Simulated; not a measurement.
# An interface of AlN on GaN

This session takes GaN and sets out to strain AlN to the base's plane, then build the interface, and read its line-up and energy.

The COD entry's cell or inner coordinates are ideal or old and differ from later refinements, so a difference from it is no clean test against experiment.

Computed with an electronic-structure code (DFT PBE, scalar-relativistic, plane waves, PAW, unless a step's input says otherwise).

2 further runs of the same task are left out: 2 set aside as unsound or not needed.

## (1) The structure to begin with

The structure is hexagonal, space group P6_3mc (No. 186). The conventional cell has a = 3.218 Å, b = 3.218 Å, c = 5.243 Å, α = 90.00°, β = 90.00°, γ = 120.00°. Ga (site symmetry 3m) is surrounded by 4 N at 1.97 to 1.98 Å. Around N (site symmetry 3m) lie 4 Ga at 1.97 to 1.98 Å.

As a file:

```
Ga N
1.0
     3.21843    0.00000    0.00000
    -1.60921    2.78724    0.00000
     0.00000    0.00000    5.24303
Ga N
2 2
Direct
  0.33333 0.66667 0.99913
  0.66667 0.33333 0.49913
  0.33333 0.66667 0.37587
  0.66667 0.33333 0.87587
```

This cell was relaxed beforehand with the same method: volume 11.76 Å³/atom, gap on the mesh 1.71 eV.

The bulk reference comes from a run made before at the same settings: -2083.9594 eV/atom.

## (2) AlN strained to the base's plane

The (100) plane of AlN is fitted to the (100) plane of GaN, a strain of +2.8 % along x and +4.5 % along y; the third vector and the atoms relax.

File input.yaml:

```yaml
crystal:
  lattice:
    - [3.2184289305, 0.0, 0.0]
    - [0.0, 5.2430304776, 0.0]
    - [-1.6092144652, 0.0, 2.5967868773]
  atoms:
    - { symbol: Al, position: [0.6666666667, 0.0017287175, 0.3333333333] }
    - { symbol: Al, position: [0.3333333333, 0.5017287175, 0.6666666667] }
    - { symbol: "N", position: [0.6666666667, 0.3832712825, 0.3333333333] }
    - { symbol: "N", position: [0.3333333333, 0.8832712825, 0.6666666667] }
basis:
  ecutwfc: 420
kpoints:
  mp_grid: { grid: [8, 5, 10] }
hamiltonian:
  xc: pbe
scf:
  occupations: { method: gaussian, width: 0.02 }
output:
  forces: true
  stress: true
  eigenvalues: true
relax:
  adjacent_minimum: "off"
  f_tol: 0.01
  max_steps: 50
  cell: { fix: [a, b, gamma], stress_tol: 0.1 }
```

Started as:

```bash
$ dft run input.yaml --threads 4 --pin off --max-ram 10240MiB --backend cpu --events-out ev --progress --plain --runs-dir out
```

Output:

```text
Warning: crystal.symmetry: narrowed to the stabiliser of the k-point mesh — unitary ops 4 → 2; excluded 2 operations that carry a point of the 8×5×10 mesh (shift [0, 0, 0]) off the mesh (the run samples exactly the mesh kpoints.mp_grid names, as under crystal.symmetry.detect: false, and its converged state has the mesh's symmetry, not the crystal's; ε∞, the Born charges and the force constants of a linear response (`dielectric:` by the response, `phonons.method: dfpt`) are averaged over those of the crystal's operations that the state keeps within a tolerance, where `mesh_tensors`, `unaveraged_element` or `gamma_mean_max_change_ev_ang2` stands beside them; a row that `dielectric.field_direction` solves alone is averaged likewise, with nothing beside; a Γ-centred mesh of equal divisions is mapped onto itself by every operation and keeps the whole group, as does a half-shifted one under kpoints.further_shifts: images)
Warning: RAYON_NUM_THREADS=4 ignored (pool sized by the plan → 4); use --threads N
Engine: dft, x86_64-unknown-linux-gnu
Pseudopotentials: kind: paw
Pseudopotential: Al, paw, valence charge 3, recommended cutoff 420 eV (normal), Al.paw
Pseudopotential: N, paw, valence charge 5, recommended cutoff 420 eV (normal), N.paw
Functional definition: PBE
  parameter kappa = 0.804
  parameter beta = 0.06672455060314922
  exchange = pbe_x(kappa = kappa, mu = beta*pi^2/3)
  correlation = pbe_c(beta = beta)
Crystal: 4 atoms, lattice volume = 43.819 Å³
Basis set: ecut = 420 eV, 857 PW (Γ), exchange–correlation on 48×72×48 points (8 copies of the dense FFT grid, shifted against one another)
Bands: 12, of which v1, the nominal top of the filled ones, is band 8 counted from 1 (7 counted from 0)
Symmetry: 2 space group operations
k-points: 126 of 400 (time reversal used)
Non-local potential: Al, projectors of the file, l = 0: 2, l = 1: 2, l = 2: 1
Non-local potential: N, projectors of the file, l = 0: 2, l = 1: 2, l = 2: 1
PAW form: soft (Blöchl's): semilocal exchange-correlation on the pseudo side does not see the compensation charge
PAW one-centre angular grid: Al, 110 points (default); XC on 64 Gauss nodes
PAW one-centre angular grid: N, 110 points (default); XC on 64 Gauss nodes
Initial density: superposition of atomic densities (neutral atoms: chi_scale 0, normalization atom), corrected by the library's trained network
Initial wavefunctions: pseudopotential atomic-orbital guess
Functional: x = pbe(κ = 0.804, μ = 0.2195149727645171), c = pbe(β = 0.06672455060314922)
SCF iter   1: F=—  HF=-1848.292307 eV  |F-HF|=—  |Δ(HF+E_count)|=         —  Δρ=1.02e-3  dr2=2.72e-4  ethr=1.77e-3  ⟨swp⟩=6.3  Hψ=10321  notcnv=0
preconditioner: auto → none  [insulator: Δε(μ)=3.621 eV  Ē_g=12.723 eV  σ=0.020 eV  W_gap=1.00  n_scr=6 (ndim 8)  ℏωp=22.4 eV  f_vac=0.000  D(μ)=0.00/eV (n_scr^D=0)  ε∞_Penn≈4.1]
SCF iter   2: F=—  HF=-1848.292627 eV  |F-HF|=—  |Δ(HF+E_count)|=   3.20e-4  Δρ=4.60e-4  dr2=4.42e-5  ethr=1.70e-6  ⟨swp⟩=2.3  Hψ=3610  notcnv=0
SCF iter   3: F=—  HF=-1848.292491 eV  |F-HF|=—  |Δ(HF+E_count)|=   1.36e-4  Δρ=6.71e-5  dr2=9.77e-7  ethr=2.76e-7  ⟨swp⟩=2.6  Hψ=2599  notcnv=0
iter 4 did not close the SCF: its close was put off for the readings that it lacked (scf_convergence_deferred on its scf_iter line)
SCF iter   4: F=-1848.292494 eV  HF=-1848.292494 eV  |F-HF|=1.09e-7  |Δ(HF+E_count)|=   2.13e-6  Δρ=1.75e-5  dr2=5.38e-8  ethr=6.11e-9  ⟨swp⟩=2.1  Hψ=2350  notcnv=0
iter 5 did not close the SCF: its close was put off for the readings that it lacked (scf_convergence_deferred on its scf_iter line)
SCF iter   5: F=-1848.292494 eV  HF=-1848.292494 eV  |F-HF|=9.35e-10  |Δ(HF+E_count)|=   1.19e-7  Δρ=2.77e-6  dr2=1.71e-9  ethr=3.36e-10  ⟨swp⟩=2.1  Hψ=2449  notcnv=0
SCF iter   6: F=-1848.292494 eV  HF=-1848.292494 eV  |F-HF|=2.50e-11  |Δ(HF+E_count)|=  3.52e-10  Δρ=4.34e-7  dr2=4.85e-11  ethr=1.07e-11  ⟨swp⟩=1.9  Hψ=4477  notcnv=0
SCF 1 converged in 6 iterations: F = -1848.292494 eV  dr2 = 4.85e-11
relax step   1: F+E_penalty+E_count = -1848.29249369 eV  Δ(F+E_penalty+E_count) = +0.000e0 eV  max|allowed force component| = 7.729e-1 eV/Å  Δτ_max = 0.0000 Å  P = -3.672 GPa  Ω = 43.819 Å³  fix = [a, b, gamma]  reactions: a -9.516, b -15.624 GPa  (6 SCF iters, dr2 threshold 1.00e-7 eV, accepted)
Crystal: 4 atoms, lattice volume = 44.478 Å³
Basis set: ecut = 420 eV, 889 PW (Γ), exchange–correlation on 48×72×48 points (8 copies of the dense FFT grid, shifted against one another)
Initial density: handed on by an earlier stage of this run
Initial wavefunctions: those handed on with the density
iter 1 solved again at ethr=5.89e-5 eV; its pass at ethr=3.10e-3 eV (dr2=9.42e-3 eV) is discarded
SCF iter   1: F=—  HF=-1848.339579 eV  |F-HF|=—  |Δ(HF+E_count)|=         —  Δρ=4.30e-3  dr2=9.30e-3  ethr=5.89e-5  ⟨swp⟩=1.0  Hψ=10646  notcnv=0
preconditioner: auto → none  [insulator: Δε(μ)=3.540 eV  Ē_g=12.604 eV  σ=0.020 eV  W_gap=1.00  n_scr=6 (ndim 8)  ℏωp=22.3 eV  f_vac=0.000  D(μ)=0.00/eV (n_scr^D=0)  ε∞_Penn≈4.1]
SCF iter   2: F=—  HF=-1848.336632 eV  |F-HF|=—  |Δ(HF+E_count)|=   2.95e-3  Δρ=1.16e-3  dr2=5.18e-4  ethr=5.81e-5  ⟨swp⟩=2.4  Hψ=2786  notcnv=0
SCF iter   3: F=—  HF=-1848.336496 eV  |F-HF|=—  |Δ(HF+E_count)|=   1.36e-4  Δρ=3.07e-4  dr2=2.43e-5  ethr=3.24e-6  ⟨swp⟩=2.0  Hψ=2483  notcnv=0
SCF iter   4: F=—  HF=-1848.336257 eV  |F-HF|=—  |Δ(HF+E_count)|=   2.38e-4  Δρ=4.63e-5  dr2=4.38e-7  ethr=1.52e-7  ⟨swp⟩=2.5  Hψ=2582  notcnv=0
iter 5 did not close the SCF: its close was put off for the readings that it lacked (scf_convergence_deferred on its scf_iter line)
SCF iter   5: F=-1848.336257 eV  HF=-1848.336257 eV  |F-HF|=1.35e-8  |Δ(HF+E_count)|=   2.67e-7  Δρ=7.86e-6  dr2=1.52e-8  ethr=2.74e-9  ⟨swp⟩=2.7  Hψ=2517  notcnv=0
SCF iter   6: F=-1848.336257 eV  HF=-1848.336257 eV  |F-HF|=2.14e-10  |Δ(HF+E_count)|=   1.61e-8  Δρ=8.13e-7  dr2=1.37e-10  ethr=9.47e-11  ⟨swp⟩=1.5  Hψ=4884  notcnv=0
SCF 2 converged in 6 iterations: F = -1848.336257 eV  dr2 = 1.37e-10
relax step   2: F+E_penalty+E_count = -1848.33625736 eV  Δ(F+E_penalty+E_count) = -4.376e-2 eV  max|allowed force component| = 4.910e-1 eV/Å  Δτ_max = 0.0109 Å  P = -6.767 GPa  Ω = 44.478 Å³  energy of the carried Pulay correction = -1.923e-3 eV  fix = [a, b, gamma]  reactions: a -10.738, b -16.239 GPa  (6 SCF iters, dr2 threshold 4.00e-7 eV, accepted)
Crystal: 4 atoms, lattice volume = 44.901 Å³
Basis set: ecut = 420 eV, 897 PW (Γ), exchange–correlation on 48×72×48 points (8 copies of the dense FFT grid, shifted against one another)
iter 1 solved again at ethr=4.22e-5 eV; its pass at ethr=3.10e-3 eV (dr2=6.76e-3 eV) is discarded
SCF iter   1: F=—  HF=-1848.362633 eV  |F-HF|=—  |Δ(HF+E_count)|=         —  Δρ=3.79e-3  dr2=6.68e-3  ethr=4.22e-5  ⟨swp⟩=1.1  Hψ=10616  notcnv=0
preconditioner: auto → none  [insulator: Δε(μ)=3.473 eV  Ē_g=12.540 eV  σ=0.020 eV  W_gap=1.00  n_scr=6 (ndim 8)  ℏωp=22.2 eV  f_vac=0.000  D(μ)=0.00/eV (n_scr^D=0)  ε∞_Penn≈4.1]
SCF iter   2: F=—  HF=-1848.360224 eV  |F-HF|=—  |Δ(HF+E_count)|=   2.41e-3  Δρ=1.03e-3  dr2=3.76e-4  ethr=4.18e-5  ⟨swp⟩=2.6  Hψ=2830  notcnv=0
SCF iter   3: F=—  HF=-1848.359867 eV  |F-HF|=—  |Δ(HF+E_count)|=   3.57e-4  Δρ=2.41e-4  dr2=1.25e-5  ethr=2.35e-6  ⟨swp⟩=2.6  Hψ=2553  notcnv=0
iter 4 did not close the SCF: its close was put off for the readings that it lacked (scf_convergence_deferred on its scf_iter line)
SCF iter   4: F=-1848.359866 eV  HF=-1848.359866 eV  |F-HF|=8.88e-10  |Δ(HF+E_count)|=   7.11e-7  Δρ=3.67e-5  dr2=3.07e-7  ethr=7.82e-8  ⟨swp⟩=2.0  Hψ=2518  notcnv=0
iter 5 did not close the SCF: its close was put off for the readings that it lacked (scf_convergence_deferred on its scf_iter line)
SCF iter   5: F=-1848.359866 eV  HF=-1848.359866 eV  |F-HF|=5.47e-9  |Δ(HF+E_count)|=   6.85e-8  Δρ=5.59e-6  dr2=9.04e-9  ethr=1.92e-9  ⟨swp⟩=2.7  Hψ=2519  notcnv=0
SCF iter   6: F=-1848.359866 eV  HF=-1848.359866 eV  |F-HF|=1.08e-10  |Δ(HF+E_count)|=   6.86e-9  Δρ=5.87e-7  dr2=6.70e-11  ethr=5.65e-11  ⟨swp⟩=1.2  Hψ=4915  notcnv=0
SCF 3 converged in 6 iterations: F = -1848.359866 eV  dr2 = 6.70e-11
relax step   3: F+E_penalty+E_count = -1848.35986626 eV  Δ(F+E_penalty+E_count) = -2.361e-2 eV  max|allowed force component| = 1.757e-1 eV/Å  Δτ_max = 0.0106 Å  P = -8.878 GPa  Ω = 44.901 Å³  energy of the carried Pulay correction = -3.142e-3 eV  fix = [a, b, gamma]  reactions: a -11.088, b -16.383 GPa  (6 SCF iters, dr2 threshold 4.00e-7 eV, accepted)
[... 12 lines left out ...]
relax step   4: F+E_penalty+E_count = -1848.36445329 eV  Δ(F+E_penalty+E_count) = -4.587e-3 eV  max|allowed force component| = 1.946e-3 eV/Å  Δτ_max = 0.0127 Å  P = -8.883 GPa  Ω = 44.842 Å³  energy of the carried Pulay correction = -2.972e-3 eV  fix = [a, b, gamma]  reactions: a -10.762, b -15.924 GPa  (6 SCF iters, dr2 threshold 4.00e-7 eV, accepted)
[... 11 lines left out ...]
relax step   5: F+E_penalty+E_count = -1848.36835386 eV  Δ(F+E_penalty+E_count) = -3.901e-3 eV  max|allowed force component| = 1.929e-3 eV/Å  Δτ_max = 0.0000 Å  P = -8.739 GPa  Ω = 44.842 Å³  fix = [a, b, gamma]  reactions: a -10.683, b -15.850 GPa  stress off target by 3.17e-1 GPa on what of the cell is left free  SCF on the basis re-selected at this cell (its energy is not comparable with the rows above)  (6 SCF iters)
[... 14 lines left out ...]
relax step   6: F+E_penalty+E_count = -1848.36827608 eV  Δ(F+E_penalty+E_count) = +7.778e-5 eV  max|allowed force component| = 2.869e-4 eV/Å  Δτ_max = 0.0006 Å  P = -8.883 GPa  Ω = 44.882 Å³  energy of the carried Pulay correction = -1.193e-4 eV  fix = [a, b, gamma]  reactions: a -10.776, b -15.882 GPa  (6 SCF iters, dr2 threshold 2.51e-7 eV, accepted)
iter 1 solved again at ethr=8.47e-9 eV; its pass at ethr=3.10e-3 eV (dr2=1.35e-6 eV) is discarded
SCF iter   1: F=—  HF=-1848.368581 eV  |F-HF|=—  |Δ(HF+E_count)|=         —  Δρ=1.05e-5  dr2=1.57e-8  ethr=8.47e-9  ⟨swp⟩=3.1  Hψ=14701  notcnv=0
preconditioner: auto → none  [insulator: Δε(μ)=3.455 eV  Ē_g=12.551 eV  σ=0.020 eV  W_gap=1.00  n_scr=6 (ndim 8)  ℏωp=22.2 eV  f_vac=0.000  D(μ)=0.00/eV (n_scr^D=0)  ε∞_Penn≈4.1]
SCF iter   2: F=—  HF=-1848.368381 eV  |F-HF|=—  |Δ(HF+E_count)|=   1.99e-4  Δρ=5.54e-6  dr2=5.25e-9  ethr=9.80e-11  ⟨swp⟩=3.1  Hψ=3025  notcnv=0
SCF iter   3: F=—  HF=-1848.368381 eV  |F-HF|=—  |Δ(HF+E_count)|=   1.44e-9  Δρ=3.71e-6  dr2=1.94e-9  ethr=3.28e-11  ⟨swp⟩=1.0  Hψ=1512  notcnv=0
iter 4 did not close the SCF: its close was put off for the readings that it lacked (scf_convergence_deferred on its scf_iter line)
SCF iter   4: F=-1848.368381 eV  HF=-1848.368381 eV  |F-HF|=3.89e-11  |Δ(HF+E_count)|=   2.12e-9  Δρ=4.76e-7  dr2=2.57e-11  ethr=1.21e-11  ⟨swp⟩=2.3  Hψ=2547  notcnv=0
iter 5 did not close the SCF: its close was put off for the readings that it lacked (scf_convergence_deferred on its scf_iter line)
SCF iter   5: F=-1848.368381 eV  HF=-1848.368381 eV  |F-HF|=2.27e-13  |Δ(HF+E_count)|=  4.80e-11  Δρ=1.85e-7  dr2=7.58e-12  ethr=1.00e-12  ⟨swp⟩=2.0  Hψ=2295  notcnv=0
SCF iter   6: F=-1848.368381 eV  HF=-1848.368381 eV  |F-HF|=4.55e-13  |Δ(HF+E_count)|=  6.82e-13  Δρ=9.97e-8  dr2=2.13e-12  ethr=1.00e-12  ⟨swp⟩=2.0  Hψ=4228  notcnv=0
SCF 7 converged in 6 iterations: F = -1848.368381 eV  dr2 = 2.13e-12
relax step   7: F+E_penalty+E_count = -1848.36838138 eV  Δ(F+E_penalty+E_count) = -1.053e-4 eV  max|allowed force component| = 2.947e-4 eV/Å  Δτ_max = 0.0000 Å  P = -8.881 GPa  Ω = 44.882 Å³  fix = [a, b, gamma]  reactions: a -10.776, b -15.882 GPa  stress off target by 1.54e-2 GPa on what of the cell is left free  SCF on the basis re-selected at this cell (its energy is not comparable with the rows above)  (6 SCF iters)
basis re-selected at this cell: Δ(F+E_penalty+E_count) = -1.053e-4 eV, ΔP = +0.002 GPa vs the last step (what re-selecting the basis moved, of the pressure what is left beyond the Pulay correction that the steps carried, after the strain that the cell walked since its last selection, with what the two solves' SCF thresholds leave and, on support functions, any second-order correction that the steps lacked; it is no measure of the basis error at this ecutwfc). This SCF's stress stands 1.54e-2 GPa from its target on what of the cell is left free (relax.cell.stress_tol is 1.00e-1 GPa) and its largest allowed force component is 2.95e-4 eV/Å (relax.f_tol is 1.00e-2 eV/Å): within both
SCF converged after 6 iterations
Free energy (F): -1848.368381 eV
Harris-Foulkes:  -1848.368381 eV  (|F-HF|=4.55e-13)
Internal energy: -1848.368381 eV  (E = F + TS)
E sigma→0 (E₀):  -1848.368381 eV
Fermi energy:    8.172412 eV
--- Per-component energies (eV) ---
  E_band       = 20.975973
  E_kinetic    = 312.766743
  E_local      = -460.693791  (includes V_loc(G=0)·N_el)
  E_nonlocal   = 109.702352
  E_hartree    = 159.192081
  E_xc         = -201.889034
  E_vxc        = -213.612592  (∫ρ·V_xc dr)
  E_paw        = -1189.390295  (= ΣΔE_a)
  E_vpaw       = -45.571100  (= ΣTr[D̂ρ^β])
  E_aug_tail   = 0.000195  (compensation charges beyond the density's cutoff)
  E_ewald      = -578.056632
  E_smearing   = -0.000000  (= −TS)
  E_closure    = 0.000000  (closes the sum)
  Σ components = -1848.368381   (vs F -1848.368381, Δ=0.00e0)
--- Forces (eV/Å), atoms counted from 1 ---
  atom   1  Al    -0.00000970    -0.00030655     0.00027188
  atom   2  Al     0.00000970    -0.00030655    -0.00027188
  atom   3  N     -0.00000518     0.00028278     0.00024940
  atom   4  N      0.00000518     0.00028278    -0.00024940
  max |Σ_I F_I| component: 4.75e-5 eV/Å
--- Stress (GPa, compression-positive) ---
      -10.776137       0.000000       0.000151
        0.000000     -15.882220       0.000000
        0.000151       0.000000       0.015370
  P = ⅓ Tr σ = -8.8810 GPa (-88.810 kbar)
--- Band table (eV; the first three rows and the last of 126) ---
  k-point 0: bands = ["-8.3417", "-6.5641", "0.6017", "5.5968", "5.9574", "6.1740", "6.1976", "6.4448", "9.9000", "12.7598", "16.1624", "16.9925"]
  k-point 1: bands = ["-8.2145", "-6.4844", "0.7577", "5.3922", "5.4228", "5.8130", "6.1262", "6.1644", "10.4966", "13.2253", "15.7481", "17.0240"]
  k-point 2: bands = ["-7.8507", "-6.2726", "1.2124", "4.0796", "4.6854", "5.0406", "5.9641", "6.0348", "11.5113", "13.7265", "14.6183", "16.2365"]
  k-point 125: bands = ["-6.3499", "-6.1683", "0.9443", "1.2474", "4.5688", "5.1075", "5.2119", "5.4644", "11.0515", "11.7685", "15.0351", "15.7324"]
--- Relaxed structure (5 steps of the walk, 5 accepted, 2 SCFs on fresh bases) ---
  F+E_penalty+E_count = -1848.36838138 eV   max|allowed force component| = 2.947e-4 eV/Å   (the final SCF, on the basis selected at the relaxed cell)
  cell:  # Å, volume = 44.8818 Å³
    - [3.218428930494501, 6.880011880206617e-27, -5.949543431601021e-6]
    - [1.1207987733477075e-26, 5.2430304776, -3.81027077223348e-32]
    - [-1.6092192655811306, -3.440014549945262e-27, 2.659771755674719]
  atoms:
    - { symbol: Al, position: [0.6677397449893594, 0.004453994051516004, 0.335479622259546] }
    - { symbol: Al, position: [0.3322602550106407, 0.504453994051516, 0.6645203777404541] }
    - { symbol: N, position: [0.6710331742038128, 0.3805460059484841, 0.34206741513640376] }
    - { symbol: N, position: [0.3289668257961872, 0.8805460059484841, 0.6579325848635964] }
```

Wall time 12 s (4 threads of Intel Xeon at 2.70GHz, shared host); peak memory 0.45 GiB.

Relaxation path:

| step | energy from step 1 (eV/cell) | largest force component (eV/Å) | pressure (GPa) | volume (Å³) |
| --- | --- | --- | --- | --- |
| 1 | 0.0000 | 0.7729 | -3.67 | 43.82 |
| 2 | -0.0438 | 0.4910 | -6.77 | 44.48 |
| 3 | -0.0674 | 0.1757 | -8.88 | 44.90 |
| 4 | -0.0720 | 0.0019 | -8.88 | 44.84 |
| 5 | -0.0759 | 0.0019 | -8.74 | 44.84 |
| 6 | -0.0758 | 0.0003 | -8.88 | 44.88 |
| 7 | -0.0759 | 0.0003 | -8.88 | 44.88 |

Step 1 is the start. Steps 5, 7 each repeat the geometry before them on a plane-wave basis chosen anew, so the energy can jump there without any move.

Lengths and angles in the start's conventional setting:

|  | before | after | change |
| --- | --- | --- | --- |
| a (Å) | 3.218 | 3.218 | 0.0 % |
| b (Å) | 5.194 | 5.320 | +2.4 % |
| c (Å) | 5.243 | 5.243 | 0.0 % |
| volume (Å³/atom) | 10.95 | 11.22 | +2.4 % |
| shortest distance (Å) | 1.839 | 1.916 | +4.2 % |
| space group (0.01 Å) | Cmc2_1 | Cmc2_1 | same |

The pressure that remains comes from the held plane.

## (3) Band edges of the strained film

File input.yaml:

```yaml
crystal:
  lattice:
    - [3.2184289305, 0.0, -5.9495e-06]
    - [0.0, 5.2430304776, 0.0]
    - [-1.6092192656, 0.0, 2.6597717557]
  atoms:
    - { symbol: Al, position: [0.667739745, 0.0044539941, 0.3354796223] }
    - { symbol: Al, position: [0.332260255, 0.5044539941, 0.6645203777] }
    - { symbol: "N", position: [0.6710331742, 0.3805460059, 0.3420674151] }
    - { symbol: "N", position: [0.3289668258, 0.8805460059, 0.6579325849] }
basis:
  ecutwfc: 420
kpoints:
  mp_grid: { grid: [8, 5, 10] }
  band_path: { path: [VBM, CBM], npoints: 2 }
hamiltonian:
  xc: pbe
scf:
  occupations: { method: gaussian, width: 0.02 }
output:
  forces: true
  stress: true
  eigenvalues: true
```

Started as:

```bash
$ dft run input.yaml --threads 4 --pin off --max-ram 10240MiB --backend cpu --events-out ev --progress --plain --runs-dir out
```

Output (excerpt; [...] marks lines left out):

```text
[...]
SCF converged after 6 iterations
Free energy (F): -1848.368381 eV
[...]
E sigma→0 (E₀):  -1848.368381 eV
Fermi energy:    8.172410 eV
[...]
--- Forces (eV/Å), atoms counted from 1 ---
  atom   1  Al    -0.00000901    -0.00030773     0.00027185
  atom   2  Al     0.00000901    -0.00030773    -0.00027185
  atom   3  N     -0.00000604     0.00028206     0.00024959
  atom   4  N      0.00000604     0.00028206    -0.00024959
[...]
--- Stress (GPa, compression-positive) ---
      -10.776147       0.000000      -0.000352
        0.000000     -15.882207      -0.000000
       -0.000352      -0.000000       0.015356
  P = ⅓ Tr σ = -8.8810 GPa (-88.810 kbar)
--- Band table (eV; the first three rows and the last of 126) ---
  k-point 0: bands = ["-8.3417", "-6.5641", "0.6017", "5.5968", "5.9574", "6.1740", "6.1976", "6.4448", "9.9000", "12.7598", "16.1624", "16.9925"]
[...]
```

Run time: 3.5 s. Hardware: 4 threads of Intel Xeon at 2.70GHz, shared host; peak memory 0.42 GiB.

## (4) The interface cell

12 atoms of AlN (100) lie on 12 atoms of GaN (100), with vacuum above and below. The planes that meet are GaN and AlN. The film is shifted by (0, 0) of the plane's vectors.

The stack as built. Its planes from the bottom up:

```
plane  atoms per cell  height over the lowest (Å)
    1             GaN                        0.00
    2             GaN                        0.93
    3             GaN                        2.79
    4             GaN                        3.72
    5             GaN                        5.57
    6             GaN                        6.50
    7             AlN                        8.49
    8             AlN                        9.35
    9             AlN                       11.15
   10             AlN                       12.01
   11             AlN                       13.81
   12             AlN                       14.67
```

(Part 1 of 3 ends here.)
